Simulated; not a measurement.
**Rb3Hg (Pm-3m): convergence test of the plane-wave cutoff from a Python script**

Aim: a convergence test of the plane-wave cutoff, for Rb3Hg (Pm-3m), run from a script.

All numbers are computed with an electronic-structure code through its Python package. Level of theory: DFT LDA, plane waves, PAW.

## (1) Starting point

It takes space group Pm-3m (No. 221, cubic). Conventional cell: a = 6.330 Å, b = 6.330 Å, c = 6.330 Å, α = 90.00°, β = 90.00°, γ = 90.00°. Around Rb (site symmetry 4/mmm) lie 8 Rb at 4.48 Å and 4 Hg at 4.48 Å. Hg (site symmetry m-3m) has 12 Rb at 4.48 Å in its first shell of neighbours.

The script holds or builds the structure itself.

## (2) Script

rb3hg_ecut.py reads:

```python
# -*- coding: utf-8 -*-
from dataclasses import dataclass
import warnings

import dft as az


@dataclass
class RunConfig:
    xc: str = 'lda'
    kgrid: tuple[int, ...] = (2, 2, 2)
    smearing: str = 'Fermi-Dirac'
    sigma: float = 0.02
    beta: float = 0.4
    scf_tol: float = 1e-08
    max_scf: int = 150


cfg = RunConfig()

warnings.simplefilter('ignore', az.DeckWarning)

lattice = az.Lattice.of(
    (6.33022, 0.0, 0.0),
    (0.0, 6.33022, 0.0),
    (0.0, 0.0, 6.33022),
)
sites = [
    ('Rb', (0.0, 0.5, 0.5)),
    ('Rb', (0.5, 0.0, 0.5)),
    ('Rb', (0.5, 0.5, 0.0)),
    ('Hg', (0.0, 0.0, 0.0)),
]
crystal = az.Crystal(lattice=lattice)
for symbol, position in sites:
    crystal = crystal.atom(symbol, position)

calc = (
    crystal.calculation()
    .functional(cfg.xc)
    .kpoints(*cfg.kgrid, center='gamma')
    .occupations(cfg.smearing, width=cfg.sigma)
    .mixing('broyden', ndim=8, beta=cfg.beta)
    .scf(tolerance=cfg.scf_tol, max_iterations=cfg.max_scf)
)

rows = []
for value in [250, 325, 400, 475, 550, 625]:
    report = calc.basis(value).run(threads=1).report
    rows.append((value, report['free_energy_ev'] / len(report['lattice']['sites']), report['n_iterations'], report['n_pw']))

print(' cutoff (eV)   F/atom (eV)    iterations   plane waves')
for row in rows:
    print(f'{str(row[0]):>12s}  {row[1]:12.5f}  {row[2]:12d}  {row[3]:12d}')

for row in rows[:-1]:
    shift = 1000 * (row[1] - rows[-1][1])
    print(f'{row[0]}: {shift:+.2f} meV/atom' + ('  (within 1 meV)' if abs(shift) < 1 else ''))
```

## (3) The input behind the calls

The engine receives this input (first run):

```yaml
crystal:
  lattice:
    - [6.33022, 0.0, 0.0]
    - [0.0, 6.33022, 0.0]
    - [0.0, 0.0, 6.33022]
  atoms:
    - { symbol: Rb, position: [0.0, 0.5, 0.5] }
    - { symbol: Rb, position: [0.5, 0.0, 0.5] }
    - { symbol: Rb, position: [0.5, 0.5, 0.0] }
    - { symbol: Hg, position: [0.0, 0.0, 0.0] }
basis:
  ecutwfc: 250.0
kpoints:
  mp_grid:
    grid: [2, 2, 2]
    shift: [0.0, 0.0, 0.0]
hamiltonian:
  xc: lda
scf:
  max_iter: 150
  convergence:
    dr2_threshold: 1.0e-08
  mixing:
    algorithm: broyden
    beta: 0.4
    ndim: 8
  occupations:
    method: fermi_dirac
    width: 0.02
```

## (4) Running it

On the command line:

```
python rb3hg_ecut.py
```

Output:

```text
 cutoff (eV)   F/atom (eV)    iterations   plane waves
         250   -5758.30005             9          2301
         325   -5758.64824             8          3407
         400   -5758.65474             9          4625
         475   -5758.65511             8          6031
         550   -5758.65521             8          7441
         625   -5758.65527             8          9045
250: +355.22 meV/atom
325: +7.02 meV/atom
400: +0.53 meV/atom  (within 1 meV)
475: +0.15 meV/atom  (within 1 meV)
550: +0.05 meV/atom  (within 1 meV)
```

Run time: 9.7 s. Hardware: 1 thread of Arm Neoverse V1, shared host; peak memory 0.51 GiB.

## (5) What changed from run to run

The engine's inputs for some of the other runs:

Run 2, against run 1:

```diff
@@ -12 +12 @@
-  ecutwfc: 250.0
+  ecutwfc: 325.0
```

Run 4, against run 1:

```diff
@@ -12 +12 @@
-  ecutwfc: 250.0
+  ecutwfc: 475.0
```

Run 5, against run 1:

```diff
@@ -12 +12 @@
-  ecutwfc: 250.0
+  ecutwfc: 550.0
```

## (6) Run by run

The 6 runs, in the order started:

| run | cutoff (eV) | energy from run 6 (meV/atom) | SCF cycles | CPU time (s) |
| --- | --- | --- | --- | --- |
| 1 | 250 | 355.22 | 9 | 0.87 |
| 2 | 325 | 7.02 | 8 | 0.94 |
| 3 | 400 | 0.53 | 9 | 1.3 |
| 4 | 475 | 0.15 | 8 | 1.4 |
| 5 | 550 | 0.05 | 8 | 1.7 |
| 6 | 625 | 0.00 | 8 | 2.1 |

Energies are free energies F = E - TS of the smeared occupations. 

## (7) Results

| quantity | value |
| --- | --- |
| runs compared | 6 |
| last run but one, from the last | +0.05 meV/atom |
| within 5 meV/atom of the last run from | 400 |

**Reading.** Runs 1, 2, 3: each has a cutoff under the recommended one; the sweep itself shows how far that matters. From 400 eV on it stays within 1 meV an atom of the value at 625 eV; the first row (250 eV) is off by 355.2 meV and the last but one by 0.05 meV. The energy falls steadily, as expected when plane waves are added. Caveats:
- For a metal this mesh is coarse.
- Spin-orbit coupling, which matters for elements this heavy, is left out.
- This cell is a computed structure, which may not be the phase found in nature.
- Shifts are counted from the last row, which is itself no proven limit.
- The script silences the warnings on its input, which a real study should read.
